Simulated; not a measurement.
# Ba²⁺ in [Xe]: an all-electron calculation

Wanted: eigenvalues, radial structure and energy terms of the barium ion Ba2+.

The numbers are computed with a radial shooting solver on a logarithmic mesh, Libxc functionals (scalar-relativistic Kohn-Sham, HCTH/407, spin-unpolarised, spherical densities, finite nucleus), except any that are marked as measured or tabulated.

### Step 1. Starting point

| Quantity | Value |
| --- | --- |
| element | barium (Z = 56) |
| charge | +2 |
| electrons | 54 |
| configuration | [Xe] |
| nuclear rms radius | 4.8378 fm |

Outer shells as boxes (Hund's rule):

Ba²⁺
```
[Kr] core
4d [↑↓][↑↓][↑↓][↑↓][↑↓]
5s [↑↓]
5p [↑↓][↑↓][↑↓]
```

### Step 2. Self-consistent calculation

Input:

```text
Z 56
configuration [Xe]
relativity scalar-relativistic
functional hcth_407
spin unpolarised
nucleus finite rms 4.8378 fm
c 137.035999084
```

**Question.** What will this run give?

**Answer**, as computed:

| quantity | value |
| --- | --- |
| total energy | -8139.6162 hartree |
| exchange-correlation share of it | 2.49 % |
| −T/E | 1.0555 |
| highest occupied level | 5p, -31.228 eV |
| most extended occupied level | 5p, <r> = 1.88 bohr |
| radius at density 0.001 e/bohr³ | 3.74 bohr |
| maxima of the radial density | 4 |
| ionisation energy, NIST | 35.844 (exp.) eV |

What this shows: The radial density shows 4 maxima for 5 occupied principal shells; where shells overlap, one shows as a shoulder or not at all. −T/E is 1.055: with relativity the kinetic term as defined here no longer equals −E. Minus the highest eigenvalue, 31.228 eV, is 87 % of the tabulated ionisation energy (35.844 eV); the potential of a semilocal functional falls off too fast, so its top eigenvalue is too shallow. 

**Sources of the measured values.**

NIST reports: ionisation energy of Ba²⁺ 35.8438 eV.

Timing: the run behind this took 0.12 s (wall time) on one thread (processor not recorded).
